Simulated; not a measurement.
# Se on a Si site in Si

A defect calculation: Se on a Si site in Si, supercell of 32 sites.

Program: an electronic-structure code. Level of theory: DFT PBE, scalar-relativistic, plane waves, PAW. These are calculated values, not measurements.

### 1 Starting point

Symmetry: Fd-3m, No. 227, cubic system. Conventional cell: a = 5.444 Å, b = 5.444 Å, c = 5.444 Å, α = 90.00°, β = 90.00°, γ = 90.00°. Si (site symmetry -43m) has 4 Si at 2.36 Å as nearest neighbours.

Coordinates:

```xyz
2
Lattice="0.0000 2.7219 2.7219 2.7219 0.0000 2.7219 2.7219 2.7219 0.0000" Properties=species:S:1:pos:R:3 pbc="T T T"
Si    4.0828    4.0828    4.0828
Si    2.7219    2.7219    2.7219
```

The structure comes from the Materials Project (structure only).

### 2 A first look at the start

input.yaml reads:

```yaml
crystal:
  lattice:
    - [0.0, 2.72185119, 2.72185119]
    - [2.72185119, 0.0, 2.72185119]
    - [2.72185119, 2.72185119, 0.0]
  atoms:
    - { symbol: Si, position: [0.75, 0.75, 0.75] }
    - { symbol: Si, position: [0.5, 0.5, 0.5] }
basis:
  ecutwfc: 420
kpoints:
  mp_grid: { grid: [6, 6, 6] }
hamiltonian:
  xc: pbe
scf:
  occupations: { method: gaussian, width: 0.1 }
output:
  forces: true
  stress: true
  eigenvalues: true
```

The run is started by

```bash
$ dft run input.yaml --threads 4 --pin off --max-ram 8192MiB --backend cpu --events-out ev --progress --plain --runs-dir out
```

Output, cut to the lines that bear on the results:

```text
[...]
SCF converged after 6 iterations
Free energy (F): -1271.594045 eV
[...]
E sigma→0 (E₀):  -1271.594045 eV
Fermi energy:    6.515569 eV
[...]
--- Forces (eV/Å), atoms counted from 1 ---
  atom   1  Si     0.00000000    -0.00000000     0.00000000
  atom   2  Si     0.00000000    -0.00000000    -0.00000000
[...]
--- Stress (GPa, compression-positive) ---
        1.405458      -0.000000      -0.000000
       -0.000000       1.405458       0.000000
        0.000000      -0.000000       1.405458
  P = ⅓ Tr σ = 1.4055 GPa (14.055 kbar)
--- Band table (eV; the first three rows and the last of 16) ---
  k-point 0: bands = ["-5.7515", "6.1624", "6.1624", "6.1624", "8.7170", "8.7170", "8.7170", "9.4446"]
[...]
```

It took 10 s on 4 threads of Intel Xeon at 2.10GHz (Emerald Rapids), shared host; peak memory 0.28 GiB.

From the probe: pressure 1.4 GPa, largest force 0.00 eV/Å, gap on this mesh 0.72 eV. The gap decides the next run's mesh: 8×8×8 points and a smearing of 0.02 eV.

### 3 Full relaxation

Edit input.yaml of step 2 so:

```diff
@@ -11,3 +11,3 @@
 kpoints:
-  mp_grid: { grid: [6, 6, 6] }
+  mp_grid: { grid: [8, 8, 8] }
 hamiltonian:
@@ -15,3 +15,3 @@
 scf:
-  occupations: { method: gaussian, width: 0.1 }
+  occupations: { method: gaussian, width: 0.02 }
 output:
@@ -20 +20,10 @@
   eigenvalues: true
+  write_density: true
+  write_potential: true
+  elf: true
+  volumetric_format: npy
+relax:
+  adjacent_minimum: "off"
+  f_tol: 0.005
+  max_steps: 80
+  cell: { stress_tol: 0.05 }
```

The run is started by

```bash
$ dft run input.yaml --threads 4 --pin off --max-ram 8192MiB --backend cpu --events-out ev --progress --plain --runs-dir out
```

Output:

```text
Warning: RAYON_NUM_THREADS=4 ignored (pool sized by the plan → 4); use --threads N
Engine: dft, x86_64-unknown-linux-gnu
Pseudopotentials: kind: paw
Pseudopotential: Si, paw, valence charge 4, recommended cutoff 420 eV (normal), Si.paw
Functional definition: PBE
  parameter kappa = 0.804
  parameter beta = 0.06672455060314922
  exchange = pbe_x(kappa = kappa, mu = beta*pi^2/3)
  correlation = pbe_c(beta = beta)
Crystal: 2 atoms, lattice volume = 40.330 Å³
Basis set: ecut = 420 eV, 749 PW (Γ), exchange–correlation on 54×54×54 points (8 copies of the dense FFT grid, shifted against one another)
Bands: 8, of which v1, the nominal top of the filled ones, is band 4 counted from 1 (3 counted from 0)
Symmetry: 48 space group operations
Space group: Fd-3m (ITA 227), of the structure as read, at distance tolerance 3.4e-5 Å
k-points: 29 of 512
Non-local potential: Si, projectors of the file, l = 0: 2, l = 1: 2, l = 2: 2
PAW form: soft (Blöchl's): semilocal exchange-correlation on the pseudo side does not see the compensation charge
PAW one-centre angular grid: Si, 110 points (default); XC on 64 Gauss nodes
Initial density: superposition of atomic densities (neutral atoms: chi_scale 0, normalization atom), corrected by the library's trained network
Initial wavefunctions: pseudopotential atomic-orbital guess
Functional: x = pbe(κ = 0.804, μ = 0.2195149727645171), c = pbe(β = 0.06672455060314922)
SCF iter   1: F=—  HF=-1271.613621 eV  |F-HF|=—  |Δ(HF+E_count)|=         —  Δρ=1.14e-3  dr2=2.88e-4  ethr=1.77e-3  ⟨swp⟩=6.2  Hψ=2108  notcnv=0
preconditioner: auto → none  [insulator: Δε(μ)=0.625 eV  Ē_g=9.448 eV  σ=0.020 eV  W_gap=1.00  n_scr=8 (ndim 8)  ℏωp=16.5 eV  f_vac=0.000  D(μ)=0.00/eV (n_scr^D=0)  ε∞_Penn≈4.1]
SCF iter   2: F=—  HF=-1271.613993 eV  |F-HF|=—  |Δ(HF+E_count)|=   3.71e-4  Δρ=4.77e-4  dr2=4.71e-5  ethr=3.60e-6  ⟨swp⟩=2.1  Hψ=603  notcnv=0
SCF iter   3: F=—  HF=-1271.614035 eV  |F-HF|=—  |Δ(HF+E_count)|=   4.24e-5  Δρ=9.18e-5  dr2=2.16e-6  ethr=5.89e-7  ⟨swp⟩=2.1  Hψ=349  notcnv=0
SCF iter   4: F=—  HF=-1271.614036 eV  |F-HF|=—  |Δ(HF+E_count)|=   1.30e-6  Δρ=1.99e-5  dr2=1.20e-7  ethr=2.70e-8  ⟨swp⟩=2.0  Hψ=348  notcnv=0
iter 5 did not close the SCF: its close was put off for the readings that it lacked (scf_convergence_deferred on its scf_iter line)
SCF iter   5: F=-1271.614036 eV  HF=-1271.614036 eV  |F-HF|=8.12e-10  |Δ(HF+E_count)|=   2.68e-8  Δρ=2.52e-6  dr2=1.16e-9  ethr=1.50e-9  ⟨swp⟩=2.0  Hψ=348  notcnv=0
SCF iter   6: F=-1271.614036 eV  HF=-1271.614036 eV  |F-HF|=3.41e-12  |Δ(HF+E_count)|=  7.71e-10  Δρ=3.09e-7  dr2=2.42e-11  ethr=1.45e-11  ⟨swp⟩=4.2  Hψ=1064  notcnv=0
SCF 1 converged in 6 iterations: F = -1271.614036 eV  dr2 = 2.42e-11
relax step   1: F+E_penalty+E_count = -1271.61403627 eV  Δ(F+E_penalty+E_count) = +0.000e0 eV  max|allowed force component| = 9.252e-18 eV/Å  Δτ_max = 0.0000 Å  P = +1.343 GPa  Ω = 40.330 Å³  (6 SCF iters, dr2 threshold 1.00e-7 eV, accepted)
Crystal: 2 atoms, lattice volume = 40.778 Å³
Basis set: ecut = 420 eV, 821 PW (Γ), exchange–correlation on 54×54×54 points (8 copies of the dense FFT grid, shifted against one another)
Initial density: handed on by an earlier stage of this run
Initial wavefunctions: those handed on with the density
iter 1 solved again at ethr=2.76e-6 eV; its pass at ethr=3.10e-3 eV (dr2=2.21e-4 eV) is discarded
SCF iter   1: F=—  HF=-1271.616352 eV  |F-HF|=—  |Δ(HF+E_count)|=         —  Δρ=6.30e-4  dr2=2.28e-4  ethr=2.76e-6  ⟨swp⟩=2.7  Hψ=2163  notcnv=0
preconditioner: auto → none  [insulator: Δε(μ)=0.638 eV  Ē_g=9.393 eV  σ=0.020 eV  W_gap=1.00  n_scr=8 (ndim 8)  ℏωp=16.4 eV  f_vac=0.000  D(μ)=0.00/eV (n_scr^D=0)  ε∞_Penn≈4.1]
SCF iter   2: F=—  HF=-1271.616293 eV  |F-HF|=—  |Δ(HF+E_count)|=   5.92e-5  Δρ=2.52e-4  dr2=3.25e-5  ethr=2.76e-6  ⟨swp⟩=1.3  Hψ=254  notcnv=0
SCF iter   3: F=—  HF=-1271.616284 eV  |F-HF|=—  |Δ(HF+E_count)|=   8.89e-6  Δρ=2.76e-5  dr2=2.29e-7  ethr=4.06e-7  ⟨swp⟩=2.1  Hψ=348  notcnv=0
SCF iter   4: F=-1271.616284 eV  HF=-1271.616284 eV  |F-HF|=5.56e-9  |Δ(HF+E_count)|=   2.34e-7  Δρ=2.83e-6  dr2=2.47e-9  ethr=2.50e-9  ⟨swp⟩=9.0  Hψ=1681  notcnv=0
SCF 2 converged in 4 iterations: F = -1271.616284 eV  dr2 = 2.47e-9
relax step   2: F+E_penalty+E_count = -1271.61628412 eV  Δ(F+E_penalty+E_count) = -2.248e-3 eV  max|allowed force component| = 4.857e-17 eV/Å  Δτ_max = 0.0000 Å  P = +0.318 GPa  Ω = 40.778 Å³  energy of the carried Pulay correction = -6.220e-5 eV  (4 SCF iters, dr2 threshold 2.00e-7 eV, accepted)
Crystal: 2 atoms, lattice volume = 40.919 Å³
iter 1 solved again at ethr=2.67e-7 eV; its pass at ethr=3.10e-3 eV (dr2=2.14e-5 eV) is discarded
SCF iter   1: F=—  HF=-1271.616418 eV  |F-HF|=—  |Δ(HF+E_count)|=         —  Δρ=1.95e-4  dr2=2.21e-5  ethr=2.67e-7  ⟨swp⟩=2.2  Hψ=2114  notcnv=0
preconditioner: auto → none  [insulator: Δε(μ)=0.647 eV  Ē_g=9.377 eV  σ=0.020 eV  W_gap=1.00  n_scr=8 (ndim 8)  ℏωp=16.4 eV  f_vac=0.000  D(μ)=0.00/eV (n_scr^D=0)  ε∞_Penn≈4.1]
SCF iter   2: F=—  HF=-1271.616408 eV  |F-HF|=—  |Δ(HF+E_count)|=   9.73e-6  Δρ=7.88e-5  dr2=3.20e-6  ethr=2.67e-7  ⟨swp⟩=1.3  Hψ=254  notcnv=0
SCF iter   3: F=-1271.616408 eV  HF=-1271.616408 eV  |F-HF|=2.12e-8  |Δ(HF+E_count)|=   5.00e-7  Δρ=8.73e-6  dr2=2.27e-8  ethr=2.50e-9  ⟨swp⟩=6.4  Hψ=1359  notcnv=0
SCF 3 converged in 3 iterations: F = -1271.616408 eV  dr2 = 2.27e-8
relax step   3: F+E_penalty+E_count = -1271.61640766 eV  Δ(F+E_penalty+E_count) = -1.235e-4 eV  max|allowed force component| = 6.014e-17 eV/Å  Δτ_max = 0.0000 Å  P = +0.007 GPa  Ω = 40.919 Å³  energy of the carried Pulay correction = -8.164e-5 eV  (3 SCF iters, dr2 threshold 2.00e-7 eV, accepted)
Initial wavefunctions: pseudopotential atomic-orbital guess (no wavefunctions were taken with the density)
iter 1 solved again at ethr=1.03e-7 eV; its pass at ethr=3.10e-3 eV (dr2=8.23e-6 eV) is discarded
SCF iter   1: F=—  HF=-1271.616503 eV  |F-HF|=—  |Δ(HF+E_count)|=         —  Δρ=1.30e-5  dr2=2.64e-8  ethr=1.03e-7  ⟨swp⟩=3.0  Hψ=2827  notcnv=0
preconditioner: auto → none  [insulator: Δε(μ)=0.649 eV  Ē_g=9.378 eV  σ=0.020 eV  W_gap=1.00  n_scr=8 (ndim 8)  ℏωp=16.4 eV  f_vac=0.000  D(μ)=0.00/eV (n_scr^D=0)  ε∞_Penn≈4.1]
SCF iter   2: F=—  HF=-1271.616497 eV  |F-HF|=—  |Δ(HF+E_count)|=   6.02e-6  Δρ=6.67e-6  dr2=7.32e-9  ethr=3.30e-10  ⟨swp⟩=2.5  Hψ=353  notcnv=0
SCF iter   3: F=—  HF=-1271.616497 eV  |F-HF|=—  |Δ(HF+E_count)|=   4.26e-8  Δρ=4.48e-7  dr2=5.10e-11  ethr=9.16e-11  ⟨swp⟩=2.0  Hψ=347  notcnv=0
SCF iter   4: F=-1271.616497 eV  HF=-1271.616497 eV  |F-HF|=9.09e-12  |Δ(HF+E_count)|=  3.52e-11  Δρ=1.51e-7  dr2=3.60e-12  ethr=1.00e-12  ⟨swp⟩=5.9  Hψ=918  notcnv=0
SCF 4 converged in 4 iterations: F = -1271.616497 eV  dr2 = 3.60e-12
relax step   4: F+E_penalty+E_count = -1271.61649663 eV  Δ(F+E_penalty+E_count) = -8.897e-5 eV  max|allowed force component| = 3.007e-17 eV/Å  Δτ_max = 0.0000 Å  P = +0.012 GPa  Ω = 40.919 Å³  stress off target by 1.15e-2 GPa  SCF on the basis re-selected at this cell (its energy is not comparable with the rows above)  (4 SCF iters)
basis re-selected at this cell: Δ(F+E_penalty+E_count) = -8.897e-5 eV, ΔP = +0.004 GPa vs the last step (what re-selecting the basis moved, of the pressure what is left beyond the Pulay correction that the steps carried, after the strain that the cell walked since its last selection, with what the two solves' SCF thresholds leave and, on support functions, any second-order correction that the steps lacked; it is no measure of the basis error at this ecutwfc). This SCF's stress stands 1.15e-2 GPa from its target on what of the cell is left free (relax.cell.stress_tol is 5.00e-2 GPa) and its largest allowed force component is 3.01e-17 eV/Å (relax.f_tol is 5.00e-3 eV/Å): within both
SCF converged after 4 iterations
Free energy (F): -1271.616497 eV
Harris-Foulkes:  -1271.616497 eV  (|F-HF|=9.09e-12)
Internal energy: -1271.616497 eV  (E = F + TS)
E sigma→0 (E₀):  -1271.616497 eV
Fermi energy:    6.329239 eV
--- Per-component energies (eV) ---
  E_band       = 8.031160
  E_kinetic    = 80.156527
  E_local      = -56.161366  (includes V_loc(G=0)·N_el)
  E_nonlocal   = 51.743674
  E_hartree    = 15.187325
  E_xc         = -110.122673
  E_vxc        = -93.154806  (∫ρ·V_xc dr)
  E_paw        = -1025.533991  (= ΣΔE_a)
  E_vpaw       = -4.927528  (= ΣTr[D̂ρ^β])
  E_aug_tail   = 0.000013  (compensation charges beyond the density's cutoff)
  E_ewald      = -226.886004
  E_smearing   = -0.000000  (= −TS)
  E_closure    = 0.000000  (closes the sum)
  Σ components = -1271.616497   (vs F -1271.616497, Δ=0.00e0)
--- Forces (eV/Å), atoms counted from 1 ---
  atom   1  Si     0.00000000     0.00000000     0.00000000
  atom   2  Si    -0.00000000     0.00000000    -0.00000000
  max |Σ_I F_I| component: 1.85e-17 eV/Å
--- Stress (GPa, compression-positive) ---
        0.011542      -0.000000      -0.000000
       -0.000000       0.011542      -0.000000
       -0.000000       0.000000       0.011542
  P = ⅓ Tr σ = 0.0115 GPa (0.115 kbar)
--- Band table (eV; the first three rows and the last of 29) ---
  k-point 0: bands = ["-5.8086", "6.0052", "6.0052", "6.0052", "8.5564", "8.5564", "8.5564", "9.1216"]
  k-point 1: bands = ["-5.6083", "4.4126", "5.7223", "5.7223", "8.4404", "8.9720", "8.9720", "10.5251"]
  k-point 2: bands = ["-5.0242", "2.1175", "5.2593", "5.2593", "7.9566", "9.4903", "9.4903", "12.7442"]
  k-point 28: bands = ["-1.5884", "-1.5884", "2.2449", "2.2449", "10.2743", "10.2743", "10.9285", "10.9285"]
--- Relaxed structure (3 steps of the walk, 3 accepted, 1 SCFs on fresh bases) ---
  F+E_penalty+E_count = -1271.61649663 eV   max|allowed force component| = 3.007e-17 eV/Å   (the final SCF, on the basis selected at the relaxed cell)
  cell:  # Å, volume = 40.9189 Å³
    - [-1.681472770855545e-33, 2.735046877138093, 2.735046877138093]
    - [2.735046877138093, 2.5476860164477963e-35, 2.735046877138093]
    - [2.735046877138093, 2.735046877138093, 8.916901057567282e-34]
  atoms:
    - { symbol: Si, position: [0.7499999999999999, 0.7499999999999999, 0.7499999999999999] }
    - { symbol: Si, position: [0.5, 0.5, 0.5] }
```

Wall time 10 s (4 threads of Intel Xeon at 2.10GHz (Emerald Rapids), shared host); peak memory 0.32 GiB.

Relaxation path:

| step | energy from step 1 (eV/cell) | largest force component (eV/Å) | pressure (GPa) | volume (Å³) |
| --- | --- | --- | --- | --- |
| 1 | 0.0000 | 0.0000 | 1.34 | 40.33 |
| 2 | -0.0022 | 0.0000 | 0.32 | 40.78 |
| 3 | -0.0024 | 0.0000 | 0.01 | 40.92 |
| 4 | -0.0025 | 0.0000 | 0.01 | 40.92 |

Step 1 is the start. Step 4 repeats the geometry before it on a plane-wave basis chosen anew for that cell, so its energy need not be comparable with the rows above.

Lengths and angles in the start's conventional setting:

|  | before | after | change |
| --- | --- | --- | --- |
| a (Å) | 5.444 | 5.470 | +0.5 % |
| b (Å) | 5.444 | 5.470 | +0.5 % |
| c (Å) | 5.444 | 5.470 | +0.5 % |
| volume (Å³/atom) | 20.16 | 20.46 | +1.5 % |
| shortest distance (Å) | 2.357 | 2.369 | +0.5 % |
| space group (0.01 Å) | Fd-3m | Fd-3m | same |

Forces and stress were held to the start's 48 operations: a distortion of lower symmetry was not tested.

Axes a, b and c in the maps are those of this run's conventional cell (a, b, c = 5.470, 5.470, 5.470 Å).

Density in a lattice plane of the grid's cell (edges 5.47 and 5.47 Å, at 0.000 of the third edge), which holds Si.

Ten even steps from ' ' (0.02 e/Å³) to '@' (0.39 e/Å³):
```
        ..::--**%%@@##==::==##@@%%**--::..      
        ..::--++%%@@@@%%##%%@@@@%%++--::..      
    ....::::--++##%%@@@@@@@@@@%%##++--::::....  
..::::::::----==++**************++==----::::::::
------------------------------------------------
********++==----::::::::..::::::::----==++******
@@@@@@%%##++--::::....      ....::::--++##%%@@@@
##%%@@@@%%++--::..              ..::--++%%@@@@%%
::==##@@%%**--::..              ..::--**%%@@##==
  ::++%%%%**--::..              ..::--**%%%%++::
::==##@@%%**--::..              ..::--**%%@@##==
##%%@@@@%%++--::..              ..::--++%%@@@@%%
@@@@@@%%##++--::::....      ....::::--++##%%@@@@
********++==----::::::::..::::::::----==++******
------------------------------------------------
..::::::::----==++**************++==----::::::::
    ....::::--++##%%@@@@@@@@@@%%##++--::::....  
        ..::--++%%@@@@%%##%%@@@@%%++--::..      
        ..::--**%%@@##==::==##@@%%**--::..      
        ..::--**%%%%++::  ::++%%%%**--::..      
```
Columns run along the first of these edges and rows up along the second, over one cell in 24 and 20 even steps from the bottom left corner. Atoms in the plane (fractional): Si at (0.00, 0.50), Si at (0.50, 0.00).

ELF in the same plane.

Values, 12 rows by 12 columns:
```
0.03 0.05 0.18 0.53 0.75 0.55 0.30 0.55 0.75 0.53 0.18 0.05
0.14 0.18 0.29 0.53 0.75 0.75 0.64 0.75 0.75 0.53 0.29 0.18
0.47 0.53 0.53 0.47 0.53 0.53 0.47 0.53 0.53 0.47 0.53 0.53
0.64 0.75 0.75 0.53 0.29 0.18 0.14 0.18 0.29 0.53 0.75 0.75
0.30 0.55 0.75 0.53 0.18 0.05 0.03 0.05 0.18 0.53 0.75 0.55
0.54 0.30 0.64 0.47 0.14 0.03 0.01 0.03 0.14 0.47 0.64 0.30
0.30 0.55 0.75 0.53 0.18 0.05 0.03 0.05 0.18 0.53 0.75 0.55
0.64 0.75 0.75 0.53 0.29 0.18 0.14 0.18 0.29 0.53 0.75 0.75
0.47 0.53 0.53 0.47 0.53 0.53 0.47 0.53 0.53 0.47 0.53 0.53
0.14 0.18 0.29 0.53 0.75 0.75 0.64 0.75 0.75 0.53 0.29 0.18
0.03 0.05 0.18 0.53 0.75 0.55 0.30 0.55 0.75 0.53 0.18 0.05
0.01 0.03 0.14 0.47 0.64 0.30 0.54 0.30 0.64 0.47 0.14 0.03
```
Columns run along the first of these edges and rows up along the second, over one cell in 12 and 12 even steps from the bottom left corner. Atoms in the plane (fractional): Si at (0.00, 0.50), Si at (0.50, 0.00).

Both are smooth fields of the valence electrons: close to the nuclei they are not physical.

The highest ELF values outside the cores: 0.95 on the Si–Si line, 1.0 Å from Si.

### 4 Variant: ecutwfc 44.1 Ry, mp_grid.grid [12, 12, 12]

input.yaml reads:

```yaml
crystal:
  lattice:
    - [0.0, 2.7350468771, 2.7350468771]
    - [2.7350468771, 0.0, 2.7350468771]
    - [2.7350468771, 2.7350468771, 0.0]
  atoms:
    - { symbol: Si, position: [0.75, 0.75, 0.75] }
    - { symbol: Si, position: [0.5, 0.5, 0.5] }
basis:
  ecutwfc: "44.1 Ry"
kpoints:
  mp_grid: { grid: [12, 12, 12] }
hamiltonian:
  xc: pbe
scf:
  occupations: { method: gaussian, width: 0.02 }
output:
  forces: true
  eigenvalues: true
  stress: true
```

The run is started by

```bash
$ dft run input.yaml --threads 4 --pin off --max-ram 8192MiB --backend cpu --events-out ev --progress --plain --runs-dir out
```

Output, cut to the lines that bear on the results:

```text
Warning: RAYON_NUM_THREADS=4 ignored (pool sized by the plan → 4); use --threads N
[...]
[... 3 set-up lines as earlier in the session ...]
[...]
Crystal: 2 atoms, lattice volume = 40.919 Å³
Basis set: ecut = 600.0110667240353 eV, 1363 PW (Γ), exchange–correlation on 64×64×64 points (8 copies of the dense FFT grid, shifted against one another)
[...]
--- Forces (eV/Å), atoms counted from 1 ---
  atom   1  Si    -0.00000000     0.00000000    -0.00000000
  atom   2  Si    -0.00000000    -0.00000000    -0.00000000
[...]
--- Stress (GPa, compression-positive) ---
        0.004807       0.000000       0.000000
        0.000000       0.004807      -0.000000
       -0.000000       0.000000       0.004807
  P = ⅓ Tr σ = 0.0048 GPa (0.048 kbar)
--- Band table (eV; the first three rows and the last of 72) ---
  k-point 0: bands = ["-5.8100", "6.0033", "6.0033", "6.0033", "8.5554", "8.5554", "8.5554", "9.1199"]
[...]
```

It took 5.4 s on 4 threads of Intel Xeon at 2.10GHz (Emerald Rapids), shared host; peak memory 0.37 GiB.

| run | ending | energy change | pressure (GPa) | gap (eV) | force (eV/Å) | cycles | time |
| --- | --- | --- | --- | --- | --- | --- | --- |
| step 3 | converged | 0 | 0.0 | 0.65 | 0.00 | - | 10 s |
| variant | converged | -2.1 meV/atom | 0.0 | 0.61 | 0.00 | 6 | 5.4 s |

Changing the cutoff and k-point mesh moves the energy by -2.1 meV/atom, and the gap on the mesh goes from 0.65 to 0.61 eV. More than one kind of setting changed, and this run alone doesn't tell their shares apart. A gap read on a mesh depends on which points the mesh holds, and a coarse mesh shifts the density too.

### 5 Band edges over the zone of the host

input.yaml reads:

```yaml
crystal:
  lattice:
    - [0.0, 2.7350468771, 2.7350468771]
    - [2.7350468771, 0.0, 2.7350468771]
    - [2.7350468771, 2.7350468771, 0.0]
  atoms:
    - { symbol: Si, position: [0.75, 0.75, 0.75] }
    - { symbol: Si, position: [0.5, 0.5, 0.5] }
basis:
  ecutwfc: 420
  xc_grid: 2
kpoints:
  mp_grid: { grid: [8, 8, 8] }
  band_path: { path: [VBM, CBM], npoints: 2 }
hamiltonian:
  xc: pbe
scf:
  occupations: { method: gaussian, width: 0.01 }
output:
  forces: true
  stress: true
  eigenvalues: true
```

The run is started by

```bash
$ dft run input.yaml --threads 4 --pin off --max-ram 8192MiB --backend cpu --events-out ev --progress --plain --runs-dir out
```

Output, cut to the lines that bear on the results:

```text
[...]
SCF converged after 6 iterations
Free energy (F): -1271.616497 eV
[...]
E sigma→0 (E₀):  -1271.616497 eV
Fermi energy:    6.329399 eV
[...]
--- Forces (eV/Å), atoms counted from 1 ---
  atom   1  Si    -0.00000000     0.00000000    -0.00000000
  atom   2  Si    -0.00000000     0.00000000     0.00000000
[...]
--- Stress (GPa, compression-positive) ---
        0.011548      -0.000000       0.000000
       -0.000000       0.011548      -0.000000
        0.000000      -0.000000       0.011548
  P = ⅓ Tr σ = 0.0115 GPa (0.115 kbar)
--- Band table (eV; the first three rows and the last of 29) ---
  k-point 0: bands = ["-5.8086", "6.0052", "6.0052", "6.0052", "8.5564", "8.5564", "8.5564", "9.1216"]
[...]
```

Run time: 8.9 s. Hardware: 4 threads of Intel Xeon at 2.10GHz (Emerald Rapids), shared host; peak memory 0.29 GiB.

bands.tsv puts the valence top at k = (0.000, 0.000, 0.000) and the conduction bottom at (0.000, 0.419, 0.419) (fractions of the reciprocal vectors), 0.608 eV apart.

(Continued in part 2 of 3.)
